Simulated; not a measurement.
# Hf: stress in a strained cell

Aim: deform Hf (equal xy, yz and zx engineering shear strains of -1 %) and compute stress, forces and field gradients with LAPW, PAW and all-electron datasets made for the crystal.

Computed with an electronic-structure code (DFT LDA, scalar-relativistic, unless a step's input says otherwise).

### Step 1. The structure to begin with

Symmetry: Fm-3m, No. 225, cubic system. The conventional cell has a = 4.440 Å, b = 4.440 Å, c = 4.440 Å, α = 90.00°, β = 90.00°, γ = 90.00°. Hf (site symmetry m-3m) is surrounded by 12 Hf at 3.14 Å.

Structure file:

```
CELL_PARAMETERS angstrom
0.00000 2.22000 2.22000
2.22000 0.00000 2.22000
2.22000 2.22000 0.00000
ATOMIC_POSITIONS crystal
Hf 0.00000 0.00000 0.00000
```

### Step 2. The deformed structure

Space group Fm-3m before, R-3m after.

### Step 3. All-electron LAPW

input.yaml

```yaml
crystal:
  lattice:
    - [-0.0222, 2.2089, 2.2089]
    - [2.2089, -0.0222, 2.2089]
    - [2.2089, 2.2089, -0.0222]
  atoms:
    - { symbol: Hf, position: [0.0, 0.0, 0.0] }
kpoints:
  mp_grid: { grid: [13, 13, 13] }
  band_path:
    path:
      - [0.0, 0.0, 0.0]
      - [0.5, 0.5, 0.5]
      - [0.2525443832, 0.5, 0.7474556168]
      - [-0.2525443832, 0.2525443832, 0.5]
      - [0.0, 0.0, 0.5]
      - [0.0, 0.0, 0.0]
      - [-0.3762721916, 0.0, 0.3762721916]
      - [0.0, 0.3762721916, 0.6237278084]
      - [0.0, 0.5, 0.5]
    npoints: 5
scf:
  occupations: { method: fermi_dirac, width: 0.03 }
hamiltonian:
  xc: lda
  pseudopotentials: { kind: all_electron, lapw: { basis_error: 0.001 } }
output:
  forces: true
  stress: true
  eigenvalues: true
```

Started as:

```
dft run input.yaml --threads 1 --pin off --max-ram 3072MiB --backend cpu --events-out ev --progress --plain --runs-dir out
```

Standard output, cut to the lines that bear on the results:

```text
LAPW: plane waves up to 7.497 Å⁻¹, error target 1.0e-3 eV per atom; small_component_spin mean_spin; Hf in spheres of 1.562 Å, 36 of its electrons in bands, Dirac shells []
[...]
Pseudopotentials: kind: all_electron
Pseudopotential: Hf, LAPW, valence charge 36, Koelling and Harmon's equation, gaussian nucleus
Functional definition: SPW92
[...]
Crystal: 1 atoms, lattice volume = 21.880 Å³
Basis set: ecut = 214.14032107580294 eV, 169 PW (Γ), exchange–correlation at level 2
Bands: 22, of which v1, the nominal top of the filled ones, is band 18 counted from 1 (17 counted from 0)
Symmetry: 12 space group operations
Space group: R-3m (ITA 166), of the structure as read, at distance tolerance 2.8e-5 Å
k-points: 231 of 2197
[...]
SCF iter   1: F=—  HF=-410005.940733 eV  |F-HF|=—  |Δ(HF+E_count)|=         —  Δρ=1.81e-2  dr2=5.02e-2  ethr=1.38e-4  ⟨swp⟩=2.9  Hψ=32482  notcnv=0
[...]
SCF iter   8: F=-410005.833274 eV  HF=-410005.833274 eV  |F-HF|=1.22e-8  |Δ(HF+E_count)|=   9.09e-8  Δρ=1.14e-5  dr2=2.74e-8  ethr=2.60e-9  ⟨swp⟩=2.0  Hψ=15276  notcnv=0
[...]
NSCF: frozen V_eff on 41 k-points
SCF converged after 8 iterations
Free energy (F): -410005.833274 eV
[...]
E sigma→0 (E₀):  -410005.830925 eV
Entropy (-TS):   -0.004698 eV (-4.698 meV/atom)
Fermi energy:    20.195655 eV
[...]
--- Forces (eV/Å), atoms counted from 1 ---
  atom   1  Hf     0.00000000     0.00000000     0.00000000
[...]
--- Stress (GPa, compression-positive) ---
       -5.477241       0.589217       0.589217
        0.589217      -5.477241       0.589217
        0.589217       0.589217      -5.477241
  P = ⅓ Tr σ = -5.4772 GPa (-54.772 kbar)
--- Band table (eV; the first three rows and the last of 231) ---
  k-point 0: bands = ["-180.5178", "-180.5178", "-180.5062", "-180.5045", "-180.5045", "-41.4575", "-9.7132", "-9.7132", "-9.6912", "8.5306", "8.5519", "8.5519", "8.5562", "8.6310", "8.6317", "8.6317", "12.9540", "21.4504", "21.4504", "21.6938", "24.3622", "24.3622"]
[...]
```

Run time: 24 s. Hardware: 1 thread of Arm Neoverse V1, shared host; peak memory 0.41 GiB.

This run gives: pressure -5.48 GPa; no gap.

### Step 4. PAW on the default files

input.yaml

```yaml
crystal:
  lattice:
    - [-0.0222, 2.2089, 2.2089]
    - [2.2089, -0.0222, 2.2089]
    - [2.2089, 2.2089, -0.0222]
  atoms:
    - { symbol: Hf, position: [0.0, 0.0, 0.0] }
kpoints:
  mp_grid: { grid: [13, 13, 13] }
scf:
  occupations: { method: fermi_dirac, width: 0.03 }
hamiltonian:
  xc: lda
  pseudopotentials: { kind: paw }
output:
  forces: true
  stress: true
  eigenvalues: true
  efg: { contact_densities: true }
```

Started as:

```
dft run input.yaml --threads 1 --pin off --max-ram 3072MiB --backend cpu --events-out ev --progress --plain --runs-dir out
```

Standard output, cut to the lines that bear on the results:

```text
Hf: output.efg is read without spin–orbit coupling, which moves field gradients at and beside such atoms by some per cent and up to a factor of two; PAW files take it under magnetization.noncollinear and magnetization.spin_orbit
[...]
Pseudopotentials: kind: paw
Pseudopotential: Hf, paw, valence charge 26, recommended cutoff 420 eV (normal)
Functional definition: SPW92
[...]
Crystal: 1 atoms, lattice volume = 21.880 Å³
Basis set: ecut = 420 eV, 411 PW (Γ)
Bands: 17, of which v1, the nominal top of the filled ones, is band 13 counted from 1 (12 counted from 0)
Symmetry: 12 space group operations
Space group: R-3m (ITA 166), of the structure as read, at distance tolerance 2.8e-5 Å
k-points: 231 of 2197
[...]
SCF iter   1: F=—  HF=-15476.772979 eV  |F-HF|=—  |Δ(HF+E_count)|=         —  Δρ=4.00e-3  dr2=1.33e-3  ethr=1.77e-3  ⟨swp⟩=5.5  Hψ=17036  notcnv=0
[...]
SCF converged after 6 iterations
Free energy (F): -15476.772840 eV
[...]
E sigma→0 (E₀):  -15476.770490 eV
Entropy (-TS):   -0.004699 eV (-4.699 meV/atom)
Fermi energy:    19.867656 eV
[...]
--- Forces (eV/Å), atoms counted from 1 ---
  atom   1  Hf    -0.00000000     0.00000000    -0.00000000
[...]
--- Stress (GPa, compression-positive) ---
       -5.509189       0.588626       0.588626
        0.588626      -5.509189       0.588626
        0.588626       0.588626      -5.509189
  P = ⅓ Tr σ = -5.5092 GPa (-55.092 kbar)
--- PAW observables at the nuclei: V_zz in 10²¹ V/m², potentials from the cell's mean, atoms counted from 1 ---
  atom   1  Hf V_zz =    +2.159745   η = 0.0000   by run symmetry: allowed
            electrostatic potential = -14184.276666 V   contact ρ = 7500283.452810 e/Å³
--- Band table (eV; the first three rows and the last of 231) ---
  k-point 0: bands = ["-41.7880", "-10.0437", "-10.0437", "-10.0219", "8.1978", "8.2190", "8.2190", "8.2233", "8.2981", "8.2987", "8.2987", "12.6265", "21.1232", "21.1232", "21.3666", "24.0344", "24.0344"]
[...]
```

Run time: 6.1 s. Hardware: 1 thread of Arm Neoverse V1, shared host; peak memory 0.4 GiB.

This run gives: pressure -5.51 GPa; no gap; Vzz Hf 2.16 (η = 0.00) (10²¹ V/m²).

### Step 5. Datasets made for this crystal

input.yaml: that of step 4 with these lines changed.

```diff
@@ -13,3 +13,3 @@
   xc: lda
-  pseudopotentials: { kind: paw }
+  pseudopotentials: { kind: all_electron, datasets: crystal }
 output:
```

Started as:

```
dft run input.yaml --threads 1 --pin off --max-ram 3072MiB --backend cpu --events-out ev --progress --plain --runs-dir out
```

Standard output, cut to the lines that bear on the results:

```text
[...]
band count auto-derived: 18 (N_el = 26.0; filled up to band 13; 17 by the electrons, moments and atoms)
Hf: output.efg is read without spin–orbit coupling, which moves field gradients at and beside such atoms by some per cent and up to a factor of two; PAW files take it under magnetization.noncollinear and magnetization.spin_orbit
[...]
Pseudopotentials: kind: all_electron
Pseudopotential: Hf, paw, valence charge 26, recommended cutoff 400 eV (normal), Koelling and Harmon's equation, gaussian nucleus
Functional definition: SPW92
[...]
Crystal: 1 atoms, lattice volume = 21.880 Å³
Basis set: ecut = 400 eV, 399 PW (Γ)
Bands: 18, of which v1, the nominal top of the filled ones, is band 13 counted from 1 (12 counted from 0)
Symmetry: 12 space group operations
Space group: R-3m (ITA 166), of the structure as read, at distance tolerance 2.8e-5 Å
k-points: 231 of 2197
[...]
Fermi energy:    20.195589 eV
[...]
  The terms above E_closure are by the made datasets' own strengths, without shells solved beside the bands.
--- Forces (eV/Å), atoms counted from 1 ---
  atom   1  Hf    -0.00000000     0.00000000    -0.00000000
[...]
--- Stress (GPa, compression-positive) ---
       -5.478758       0.589137       0.589137
        0.589137      -5.478758       0.589137
        0.589137       0.589137      -5.478758
  P = ⅓ Tr σ = -5.4788 GPa (-54.788 kbar)
--- PAW observables at the nuclei: V_zz in 10²¹ V/m², potentials from the cell's mean, atoms counted from 1 ---
  atom   1  Hf V_zz =    +2.125130   η = 0.0000   by run symmetry: allowed
            electrostatic potential = -14178.365434 V   contact ρ = 7496631.667077 e/Å³
--- Band table (eV; the first three rows and the last of 231) ---
  k-point 0: bands = ["-41.4574", "-9.7132", "-9.7132", "-9.6912", "8.5302", "8.5522", "8.5522", "8.5564", "8.6309", "8.6317", "8.6317", "12.9540", "21.4502", "21.4502", "21.6937", "24.3624"]
[...]
```

It took 20 s on 1 thread of Arm Neoverse V1, shared host; peak memory 0.57 GiB.

In short: pressure -5.48 GPa; no gap; Vzz Hf 2.13 (η = 0.00) (10²¹ V/m²).

### Step 6. Stress and forces compared

Stress (GPa, compression positive):

```
          method     xx     yy     zz    yz    xz    xy
            LAPW  -5.48  -5.48  -5.48  0.59  0.59  0.59
             PAW  -5.51  -5.51  -5.51  0.59  0.59  0.59
crystal datasets  -5.48  -5.48  -5.48  0.59  0.59  0.59
```

| method | pressure (GPa) | Vzz Hf (10²¹ V/m²) | SCF cycles, all passes |
| --- | --- | --- | --- |
| LAPW | -5.48 | – | 8 |
| PAW | -5.51 | 2.16 | 6 |
| crystal datasets | -5.48 | 2.13 | 9 |

### Step 7. Outcome

```
                                 quantity                                              value
                                 pressure  LAPW -5.48, PAW -5.51, crystal datasets -5.48 GPa
largest shear or deviatoric stress (LAPW)                                           0.59 GPa
```

What this shows: The largest part of the stress beyond the pressure is 0.59 GPa in size. No run of the undeformed cell stands beside it, so the pressure holds what the given cell had before the change. PAW: stress within 0.03 GPa of LAPW. Crystal datasets: stress within 0.01 GPa of LAPW. Spin-orbit coupling is left out, though the cell holds Hf; in elements this heavy it can shift bands and gaps by tenths of an eV.
